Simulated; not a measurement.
# MgF2: stress in a strained cell

Aim: deform MgF2 (equal xy, yz and zx engineering shear strains of +2 %) and compute stress, forces and field gradients with LAPW, PAW and all-electron datasets made for the crystal.

Program: an electronic-structure code. Level of theory: DFT LDA, scalar-relativistic. These are calculated values, not measurements.

## (1) The structure to begin with

It takes space group P4_2/mnm (No. 136, tetragonal). Conventional cell: a = 4.621 Å, b = 4.621 Å, c = 3.016 Å, α = 90.00°, β = 90.00°, γ = 90.00°. Mg (site symmetry mmm) has 6 F at 1.98 Å as nearest neighbours. F (site symmetry m2m) is surrounded by 3 Mg at 1.98 Å.

As a file:

```cif
data_structure
_symmetry_space_group_name_H-M 'P4_2/mnm'
_symmetry_Int_Tables_number 136
_cell_length_a 4.6213
_cell_length_b 4.6213
_cell_length_c 3.0159
_cell_angle_alpha 90.000
_cell_angle_beta 90.000
_cell_angle_gamma 90.000
_cell_volume 64.41
loop_
_atom_site_label
_atom_site_type_symbol
_atom_site_symmetry_multiplicity
_atom_site_Wyckoff_symbol
_atom_site_fract_x
_atom_site_fract_y
_atom_site_fract_z
_atom_site_occupancy
Mg1 Mg 2 a 0.00000 0.00000 0.00000 1
F1 F 4 f 0.30280 0.30280 0.00000 1
```

The file gives the conventional cell by its symmetry; the runs use the cell typed in the input.

Atoms are numbered in the order of the input: Mg1, Mg2, F3, F4, F5, F6.

## (2) The deformed structure

Space group P4_2/mnm before, C2/m after.

## (3) LAPW, all electrons

The input, input.yaml:

```yaml
crystal:
  lattice:
    - [4.6213, 0.046213, 0.046213]
    - [0.046213, 4.6213, 0.046213]
    - [0.030159, 0.030159, 3.0159]
  atoms:
    - { symbol: Mg, position: [0.0, 0.0, 0.0] }
    - { symbol: Mg, position: [0.5, 0.5, 0.5] }
    - { symbol: F, position: [0.3028, 0.3028, 0.0] }
    - { symbol: F, position: [0.1972, 0.8028, 0.5] }
    - { symbol: F, position: [0.6972, 0.6972, 0.0] }
    - { symbol: F, position: [0.8028, 0.1972, 0.5] }
kpoints:
  mp_grid: { grid: [5, 5, 7] }
  band_path:
    path:
      - [0.0, 0.0, 0.0]
      - [0.4903402537, -0.4903402537, 0.0]
      - [-0.4903402537, -0.5096597463, 0.0]
      - [-0.5, -0.5, 0.0]
      - [0.0, 0.0, 0.0]
      - [-0.5, -0.5, -0.5]
      - [-0.4755385079, -0.5244614921, -0.5]
      - [0.4755385079, -0.4755385079, -0.5]
      - [0.0, 0.0, -0.5]
    npoints: 5
scf:
  occupations: { method: fermi_dirac, width: 0.02 }
hamiltonian:
  xc: lda
  pseudopotentials: { kind: all_electron, lapw: { basis_error: 0.001 } }
output:
  forces: true
  stress: true
  eigenvalues: true
```

Launch:

```
> dft run input.yaml --threads 2 --pin off --max-ram 8192MiB --backend cpu --events-out ev --progress --plain --runs-dir out
```

The program printed:

```text
LAPW: plane waves up to 9.939 Å⁻¹, error target 1.0e-3 eV per atom; small_component_spin mean_spin; F in spheres of 0.967 Å, 7 of its electrons in bands, Dirac shells []; Mg in spheres of 0.992 Å, 10 of its electrons in bands, Dirac shells []
Engine: dft
Pseudopotentials: kind: all_electron
Pseudopotential: Mg, LAPW, valence charge 10, Koelling and Harmon's equation, gaussian nucleus
Pseudopotential: F, LAPW, valence charge 7, Koelling and Harmon's equation, gaussian nucleus
Functional definition: SPW92
  exchange = slater_x
  correlation = pw_c
Crystal: 6 atoms, lattice volume = 64.390 Å³
Basis set: ecut = 376.33693938822836 eV, 1075 PW (Γ), exchange–correlation at level 2
Bands: 30, of which v1, the nominal top of the filled ones, is band 24 counted from 1 (23 counted from 0)
Symmetry: 4 space group operations
Space group: C2/m (ITA 12), of the structure as read, at distance tolerance 4.0e-5 Å
k-points: 54 of 175
Non-local potential: Mg, projectors of the file, none
Non-local potential: F, projectors of the file, none
Initial density: superposition of atomic densities (chi_scale 0.1, normalization cell, long waves kept (reshape's long-wave potential 0.01 eV rms))
Initial wavefunctions: plane waves of lowest kinetic energy (no species holds an atomic orbital)
Functional: x = slater, c = lda
iter 1 solved again at ethr=6.30e-3 eV; its pass at ethr=1.00e-1 eV (dr2=3.02e0 eV) is discarded
SCF iter   1: F=—  HF=-21688.300254 eV  |F-HF|=—  |Δ(HF+E_count)|=         —  Δρ=6.99e-2  dr2=3.02e0  ethr=6.30e-3  ⟨swp⟩=2.1  Hψ=10704  notcnv=0
preconditioner: auto → Resta (q_TF=auto, 2.598 Å⁻¹)  ε∞=2.6  [insulator: Δε(μ)=8.624 eV  Ē_g=20.820 eV  σ=0.020 eV  W_gap=1.00  n_scr=18 (ndim 8)  ℏωp=26.2 eV  f_vac=0.000  D(μ)=0.00/eV (n_scr^D=0)  ε∞_Penn≈2.6]
iter 2 solved again at ethr=3.27e-4 eV; its pass at ethr=6.29e-3 eV (dr2=1.57e-1 eV) is discarded
SCF iter   2: F=—  HF=-21686.010520 eV  |F-HF|=—  |Δ(HF+E_count)|=    2.29e0  Δρ=1.62e-2  dr2=1.56e-1  ethr=3.27e-4  ⟨swp⟩=2.1  Hψ=8729  notcnv=0
SCF iter   3: F=—  HF=-21685.847598 eV  |F-HF|=—  |Δ(HF+E_count)|=   1.63e-1  Δρ=1.70e-2  dr2=1.99e-1  ethr=3.26e-4  ⟨swp⟩=2.7  Hψ=4931  notcnv=0
SCF iter   4: F=—  HF=-21685.814115 eV  |F-HF|=—  |Δ(HF+E_count)|=   3.35e-2  Δρ=3.01e-3  dr2=6.16e-3  ethr=3.26e-4  ⟨swp⟩=2.0  Hψ=4860  notcnv=0
SCF iter   5: F=—  HF=-21685.813873 eV  |F-HF|=—  |Δ(HF+E_count)|=   2.42e-4  Δρ=8.06e-4  dr2=4.40e-4  ethr=1.28e-5  ⟨swp⟩=2.0  Hψ=4860  notcnv=0
SCF iter   6: F=—  HF=-21685.813294 eV  |F-HF|=—  |Δ(HF+E_count)|=   5.79e-4  Δρ=1.54e-4  dr2=1.79e-5  ethr=9.16e-7  ⟨swp⟩=3.0  Hψ=4664  notcnv=0
SCF iter   7: F=—  HF=-21685.813288 eV  |F-HF|=—  |Δ(HF+E_count)|=   5.50e-6  Δρ=3.63e-5  dr2=6.59e-7  ethr=3.73e-8  ⟨swp⟩=2.4  Hψ=4566  notcnv=0
SCF iter   8: F=-21685.813289 eV  HF=-21685.813289 eV  |F-HF|=4.82e-8  |Δ(HF+E_count)|=   5.52e-7  Δρ=4.19e-6  dr2=1.44e-8  ethr=1.37e-9  ⟨swp⟩=2.5  Hψ=4564  notcnv=0
SCF 1 converged in 8 iterations: F = -21685.813289 eV  dr2 = 1.44e-8
NSCF: frozen V_eff on 41 k-points
SCF converged after 8 iterations
Free energy (F): -21685.813289 eV
Harris-Foulkes:  -21685.813289 eV  (|F-HF|=4.82e-8)
Internal energy: -21685.813289 eV  (E = F + TS)
E sigma→0 (E₀):  -21685.813289 eV
Fermi energy:    5.437798 eV
--- Per-component energies (eV) ---
  E_band       = -831.584143
  E_kinetic    = 21656.810090
  E_xc         = -1927.576301
  E_electrostatic = -41415.047078  (all electrons and nuclei)
  E_smearing   = -0.000000  (= −TS)
  E_closure    = 0.000000  (closes the sum)
  E_atoms      = -21651.222390  (free atoms, spherical and without spin; not in F)
  Σ components = -21685.813289   (vs F -21685.813289, Δ=0.00e0)
  Basis errors (estimates in eV, not in F): energy 4.3e-4 per atom: plane waves 3.9e-4 (2.4e-4 summed), levels above the bands 2.3e-253, relativity 6.4e-9, radial functions 4.0e-5, core shells 9.9e-7; eigenvalues (radial functions only) 4.3e-6; not estimated: angular momenta, meshes, grids; target (lapw.basis_error) 1.0e-3; muffin-tin radii F 0.967 Å, Mg 0.992 Å
--- Forces (eV/Å), atoms counted from 1 ---
  atom   1  Mg     0.00000000    -0.00000000     0.00000000
  atom   2  Mg     0.00000000     0.00000000     0.00000000
  atom   3  F      0.01085016     0.01085016     0.10228669
  atom   4  F     -0.03195878     0.03195878    -0.00000000
  atom   5  F     -0.01085016    -0.01085016    -0.10228669
  atom   6  F      0.03195878    -0.03195878     0.00000000
  max |Σ_I F_I| component: 5.42e-18 eV/Å
--- Stress (GPa, compression-positive) ---
       -3.242764      -1.891738      -1.247950
       -1.891738      -3.242764      -1.247950
       -1.247950      -1.247950      -1.983381
  P = ⅓ Tr σ = -2.8230 GPa (-28.230 kbar)
--- Band table (eV; the first three rows and the last of 54) ---
  k-point 0: bands = ["-67.9274", "-67.8635", "-35.3772", "-35.3592", "-35.3502", "-35.3054", "-35.2978", "-35.2888", "-18.4571", "-17.6221", "-17.4761", "-17.4654", "-2.2475", "-0.6549", "-0.2383", "-0.1795", "0.0680", "0.0853", "0.6599", "0.8468", "1.2719", "1.6384", "1.6918", "2.0002", "8.8746", "13.9391", "13.9918", "15.4799", "16.1020", "17.4188"]
  k-point 1: bands = ["-67.9269", "-67.8630", "-35.3746", "-35.3628", "-35.3559", "-35.3038", "-35.2983", "-35.2974", "-18.3740", "-17.6091", "-17.4738", "-17.4600", "-2.1114", "-0.5086", "-0.1921", "-0.1251", "-0.1034", "-0.0045", "0.4762", "0.6490", "0.8747", "1.5601", "1.6262", "1.8979", "9.4905", "14.4008", "14.4535", "15.7453", "16.1402", "17.4123"]
  k-point 2: bands = ["-67.9256", "-67.8617", "-35.3848", "-35.3687", "-35.3548", "-35.3211", "-35.2989", "-35.2965", "-18.1586", "-17.5798", "-17.5129", "-17.4304", "-1.7520", "-0.5526", "-0.2841", "-0.1462", "-0.1010", "-0.0414", "0.1244", "0.2693", "0.3331", "1.3459", "1.4466", "1.5883", "10.9593", "15.4737", "15.5208", "15.7084", "16.3068", "17.4018"]
  k-point 53: bands = ["-67.9246", "-67.8607", "-35.4033", "-35.3641", "-35.3534", "-35.3385", "-35.2957", "-35.2955", "-17.7955", "-17.6520", "-17.5808", "-17.4503", "-1.8266", "-1.7672", "-1.0865", "-1.0466", "0.0895", "0.4390", "0.5626", "0.7365", "1.2241", "1.3269", "1.4629", "1.4871", "14.2068", "14.9135", "15.0116", "15.4520", "16.5234", "16.6075"]
```

Run time: 19 s. Hardware: 2 threads of Intel Xeon Platinum 8488C (Sapphire Rapids), shared host; peak memory 0.6 GiB.

Result: pressure -2.82 GPa; gap 6.87 eV, direct at Γ; largest force 0.103 eV/Å.

## (4) PAW with frozen cores

The input, input.yaml:

```yaml
crystal:
  lattice:
    - [4.6213, 0.046213, 0.046213]
    - [0.046213, 4.6213, 0.046213]
    - [0.030159, 0.030159, 3.0159]
  atoms:
    - { symbol: Mg, position: [0.0, 0.0, 0.0] }
    - { symbol: Mg, position: [0.5, 0.5, 0.5] }
    - { symbol: F, position: [0.3028, 0.3028, 0.0] }
    - { symbol: F, position: [0.1972, 0.8028, 0.5] }
    - { symbol: F, position: [0.6972, 0.6972, 0.0] }
    - { symbol: F, position: [0.8028, 0.1972, 0.5] }
kpoints:
  mp_grid: { grid: [5, 5, 7] }
scf:
  occupations: { method: fermi_dirac, width: 0.02 }
hamiltonian:
  xc: lda
  pseudopotentials: { kind: paw }
output:
  forces: true
  stress: true
  eigenvalues: true
  efg: { contact_densities: true }
  write_density: true
  write_potential: true
  elf: true
  volumetric_format: npy
```

Launch:

```
> dft run input.yaml --threads 2 --pin off --max-ram 8192MiB --backend cpu --events-out ev --progress --plain --runs-dir out
```

The program printed:

```text
[... 1 set-up line as earlier in the session ...]
Pseudopotentials: kind: paw
Pseudopotential: Mg, paw, valence charge 10, recommended cutoff 420 eV (normal)
Pseudopotential: F, paw, valence charge 7, recommended cutoff 420 eV (normal)
[... 3 set-up lines as earlier in the session ...]
Crystal: 6 atoms, lattice volume = 64.390 Å³
Basis set: ecut = 420 eV, 1245 PW (Γ)
Bands: 30, of which v1, the nominal top of the filled ones, is band 24 counted from 1 (23 counted from 0)
[... 2 set-up lines as earlier in the session ...]
k-points: 54 of 175
Non-local potential: Mg, projectors of the file, l = 0: 3, l = 1: 2, l = 2: 1
Non-local potential: F, projectors of the file, l = 0: 2, l = 1: 2, l = 2: 1
PAW form: soft (Blöchl's): semilocal exchange-correlation on the pseudo side does not see the compensation charge
PAW frozen core: Mg, regenerated for the run's functional, and the local potential with it (the file was generated under x = pbe(κ = 0.804, μ = 0.2195149727645171), c = pbe(β = 0.06672455060314922))
PAW frozen core: F, regenerated for the run's functional, and the local potential with it (the file was generated under x = pbe(κ = 0.804, μ = 0.2195149727645171), c = pbe(β = 0.06672455060314922))
PAW one-centre angular grid: Mg, 110 points (default); XC on 64 Gauss nodes
PAW one-centre angular grid: F, 110 points (default); XC on 64 Gauss nodes
Initial density: superposition of atomic densities (neutral atoms: chi_scale 0, normalization atom), corrected by the library's trained network
Initial wavefunctions: pseudopotential atomic-orbital guess
[... 1 set-up line as earlier in the session ...]
SCF iter   1: F=—  HF=-6988.718990 eV  |F-HF|=—  |Δ(HF+E_count)|=         —  Δρ=2.15e-2  dr2=2.03e-1  ethr=1.77e-3  ⟨swp⟩=6.1  Hψ=7475  notcnv=0  defer=1
preconditioner: auto → Resta (q_TF=auto, 2.598 Å⁻¹)  ε∞=2.9  [insulator: Δε(μ)=6.635 eV  Ē_g=19.222 eV  σ=0.020 eV  W_gap=1.00  n_scr=18 (ndim 8)  ℏωp=26.2 eV  f_vac=0.087  D(μ)=0.00/eV (n_scr^D=0)  ε∞_Penn≈2.9]
SCF iter   2: F=—  HF=-6988.649722 eV  |F-HF|=—  |Δ(HF+E_count)|=   6.93e-2  Δρ=5.06e-3  dr2=4.74e-3  ethr=4.23e-4  ⟨swp⟩=2.0  Hψ=2884  notcnv=0  defer=93
SCF iter   3: F=—  HF=-6988.647335 eV  |F-HF|=—  |Δ(HF+E_count)|=   2.39e-3  Δρ=2.12e-3  dr2=1.48e-3  ethr=9.88e-6  ⟨swp⟩=2.0  Hψ=3054  notcnv=0  defer=93
SCF iter   4: F=—  HF=-6988.646810 eV  |F-HF|=—  |Δ(HF+E_count)|=   5.25e-4  Δρ=3.47e-4  dr2=4.79e-5  ethr=3.09e-6  ⟨swp⟩=2.0  Hψ=1850  notcnv=0  defer=93
SCF iter   5: F=—  HF=-6988.646807 eV  |F-HF|=—  |Δ(HF+E_count)|=   2.33e-6  Δρ=1.14e-4  dr2=4.10e-6  ethr=9.98e-8  ⟨swp⟩=2.1  Hψ=2619  notcnv=0  defer=93
SCF iter   6: F=—  HF=-6988.646806 eV  |F-HF|=—  |Δ(HF+E_count)|=   9.62e-7  Δρ=3.82e-5  dr2=4.01e-7  ethr=8.55e-9  ⟨swp⟩=2.0  Hψ=2670  notcnv=0  defer=93
SCF iter   7: F=-6988.646806 eV  HF=-6988.646807 eV  |F-HF|=2.09e-8  |Δ(HF+E_count)|=   5.48e-8  Δρ=6.89e-6  dr2=2.38e-8  ethr=2.08e-10  ⟨swp⟩=13.1  Hψ=12182  notcnv=0
SCF 1 converged in 7 iterations: F = -6988.646806 eV  dr2 = 2.38e-8
SCF converged after 7 iterations
Free energy (F): -6988.646806 eV
Harris-Foulkes:  -6988.646807 eV  (|F-HF|=2.09e-8)
Internal energy: -6988.646806 eV  (E = F + TS)
E sigma→0 (E₀):  -6988.646806 eV
Fermi energy:    5.609338 eV
--- Per-component energies (eV) ---
  E_band       = -824.043784
  E_kinetic    = 981.018169
  E_local      = -5283.303234  (includes V_loc(G=0)·N_el)
  E_nonlocal   = 494.773511
  E_hartree    = 1895.742878
  E_xc         = -372.435819
  E_vxc        = -482.545890  (∫ρ·V_xc dr)
  E_paw        = -1293.252549  (= ΣΔE_a)
  E_vpaw       = -325.479882  (= ΣTr[D̂ρ^β])
  E_aug_tail   = 0.008081  (compensation charges beyond the density's cutoff)
  E_ewald      = -3411.951809
  E_core_change = 0.753966  (= ΣΔE_core)
  E_smearing   = -0.000000  (= −TS)
  E_closure    = 0.000000  (closes the sum)
  Σ components = -6988.646806   (vs F -6988.646806, Δ=0.00e0)
--- Forces (eV/Å), atoms counted from 1 ---
  atom   1  Mg     0.00000000     0.00000000     0.00000000
  atom   2  Mg    -0.00000000     0.00000000     0.00000000
  atom   3  F      0.01252479     0.01252479     0.10067910
  atom   4  F     -0.03331235     0.03331235    -0.00000000
  atom   5  F     -0.01252479    -0.01252479    -0.10067910
  atom   6  F      0.03331235    -0.03331235     0.00000000
  max |Σ_I F_I| component: 9.76e-18 eV/Å
--- Stress (GPa, compression-positive) ---
       -3.371363      -1.885472      -1.247468
       -1.885472      -3.371363      -1.247468
       -1.247468      -1.247468      -2.149998
  P = ⅓ Tr σ = -2.9642 GPa (-29.642 kbar)
--- PAW observables at the nuclei: V_zz in 10²¹ V/m², potentials from the cell's mean, atoms counted from 1 ---
  atom   1  Mg V_zz =    -0.626814   η = 0.5026   by run symmetry: allowed
            electrostatic potential = -1099.863341 V   contact ρ = 7712.524240 e/Å³
  atom   2  Mg V_zz =    +0.866309   η = 0.0567   by run symmetry: allowed
            electrostatic potential = -1099.938882 V   contact ρ = 7712.578378 e/Å³
  atom   3  F  V_zz =    -4.973932   η = 0.4631   by run symmetry: allowed
            electrostatic potential = -735.660918 V   contact ρ = 3083.209865 e/Å³
  atom   4  F  V_zz =    -4.882148   η = 0.3052   by run symmetry: allowed
            electrostatic potential = -735.561363 V   contact ρ = 3083.104239 e/Å³
  atom   5  F  V_zz =    -4.973932   η = 0.4631   by run symmetry: allowed
            electrostatic potential = -735.660918 V   contact ρ = 3083.209865 e/Å³
  atom   6  F  V_zz =    -4.882148   η = 0.3052   by run symmetry: allowed
            electrostatic potential = -735.561363 V   contact ρ = 3083.104239 e/Å³
--- Band table (eV; the first three rows and the last of 54) ---
  k-point 0: bands = ["-67.7753", "-67.7114", "-35.2331", "-35.2142", "-35.2040", "-35.1616", "-35.1520", "-35.1432", "-18.2983", "-17.4584", "-17.3127", "-17.3027", "-2.0858", "-0.4894", "-0.0763", "-0.0178", "0.2287", "0.2467", "0.8219", "1.0087", "1.4324", "1.7995", "1.8531", "2.1637", "9.0542", "14.1100", "14.1628", "15.6393", "16.2645", "17.5739"]
  k-point 1: bands = ["-67.7747", "-67.7108", "-35.2305", "-35.2172", "-35.2103", "-35.1602", "-35.1525", "-35.1515", "-18.2146", "-17.4455", "-17.3108", "-17.2967", "-1.9498", "-0.3433", "-0.0298", "0.0368", "0.0584", "0.1561", "0.6379", "0.8108", "1.0356", "1.7211", "1.7874", "2.0614", "9.6683", "14.5703", "14.6230", "15.9038", "16.3027", "17.5654"]
  k-point 2: bands = ["-67.7735", "-67.7096", "-35.2386", "-35.2247", "-35.2097", "-35.1757", "-35.1548", "-35.1506", "-17.9977", "-17.4162", "-17.3495", "-17.2671", "-1.5908", "-0.3905", "-0.1235", "0.0162", "0.0636", "0.1208", "0.2867", "0.4303", "0.4941", "1.5077", "1.6084", "1.7518", "11.1334", "15.6393", "15.6860", "15.8691", "16.4694", "17.5527"]
  k-point 53: bands = ["-67.7725", "-67.7086", "-35.2570", "-35.2202", "-35.2083", "-35.1930", "-35.1515", "-35.1498", "-17.6323", "-17.4891", "-17.4175", "-17.2870", "-1.6646", "-1.6053", "-0.9232", "-0.8831", "0.2500", "0.5998", "0.7230", "0.8972", "1.3876", "1.4899", "1.6254", "1.6499", "14.3755", "15.0831", "15.1792", "15.6149", "16.6837", "16.7673"]
```

Run time: 2.8 s. Hardware: 2 threads of Intel Xeon Platinum 8488C (Sapphire Rapids), shared host; peak memory 0.42 GiB.

In short: pressure -2.96 GPa; gap on the k mesh 6.89 eV (an odd mesh misses the zone boundary); largest force 0.102 eV/Å; Vzz Mg1 -0.63 (η = 0.50), Mg2 0.87 (η = 0.06), F3 -4.97 (η = 0.46), F4 -4.88 (η = 0.31) (10²¹ V/m²).

The fields are shown in the conventional cell of this run's space group, carried over from its grid by interpolation.

Density in a lattice plane of the grid's cell (edges 6.60 and 6.47 Å, at 0.000 of the third edge), which holds Mg and F.

Ten even steps from ' ' (0.03 e/Å³) to '@' (31.34 e/Å³):
```
==::        ..::::              ::::..        ::
                                                
                                                
                                                
                                                
                                                
                                                
                                                
        ::::..        ::==::        ..::::      
      ..--==::      ..++@@++..      ::==--..    
        ::::..        ::==::        ..::::      
                                                
                                                
                                                
                                                
                                                
                                                
                                                
==::        ..::::              ::::..        ::
@@++..      ::==--..          ..--==::      ..++
```
Columns run along the first of these edges and rows up along the second, over one cell in 24 and 20 even steps from the bottom left corner. Atoms in the plane (fractional): Mg at (0.00, 0.00), Mg at (0.50, 0.50), F at (0.30, 1.00), F at (0.80, 0.50), F at (0.20, 0.50), F at (0.70, 1.00).

ELF in the same plane.

Values, 12 rows by 12 columns:
```
0.39 0.12 0.38 0.81 0.81 0.57 0.04 0.57 0.81 0.81 0.38 0.12
0.02 0.02 0.05 0.34 0.36 0.08 0.02 0.08 0.36 0.34 0.05 0.02
0.02 0.02 0.01 0.01 0.01 0.02 0.02 0.02 0.01 0.01 0.01 0.02
0.02 0.08 0.36 0.34 0.05 0.02 0.02 0.02 0.05 0.34 0.36 0.08
0.04 0.57 0.81 0.81 0.38 0.12 0.39 0.12 0.38 0.81 0.81 0.57
0.06 0.73 0.54 0.70 0.51 0.35 0.17 0.35 0.51 0.70 0.54 0.73
0.04 0.57 0.81 0.81 0.38 0.12 0.39 0.12 0.38 0.81 0.81 0.57
0.02 0.08 0.36 0.34 0.05 0.02 0.02 0.02 0.05 0.34 0.36 0.08
0.02 0.02 0.01 0.01 0.01 0.02 0.02 0.02 0.01 0.01 0.01 0.02
0.02 0.02 0.05 0.34 0.36 0.08 0.02 0.08 0.36 0.34 0.05 0.02
0.39 0.12 0.38 0.81 0.81 0.57 0.04 0.57 0.81 0.81 0.38 0.12
0.17 0.35 0.51 0.70 0.54 0.73 0.06 0.73 0.54 0.70 0.51 0.35
```
Columns run along the first of these edges and rows up along the second, over one cell in 12 and 12 even steps from the bottom left corner. Atoms in the plane (fractional): Mg at (0.00, 0.00), Mg at (0.50, 0.50), F at (0.30, 1.00), F at (0.80, 0.50), F at (0.20, 0.50), F at (0.70, 1.00).

Both are smooth fields of the valence electrons: close to the nuclei they are not physical.

The highest ELF values outside the cores: 0.82 in the shell around F, 0.6 Å from F.

[end of part 1 of 2]
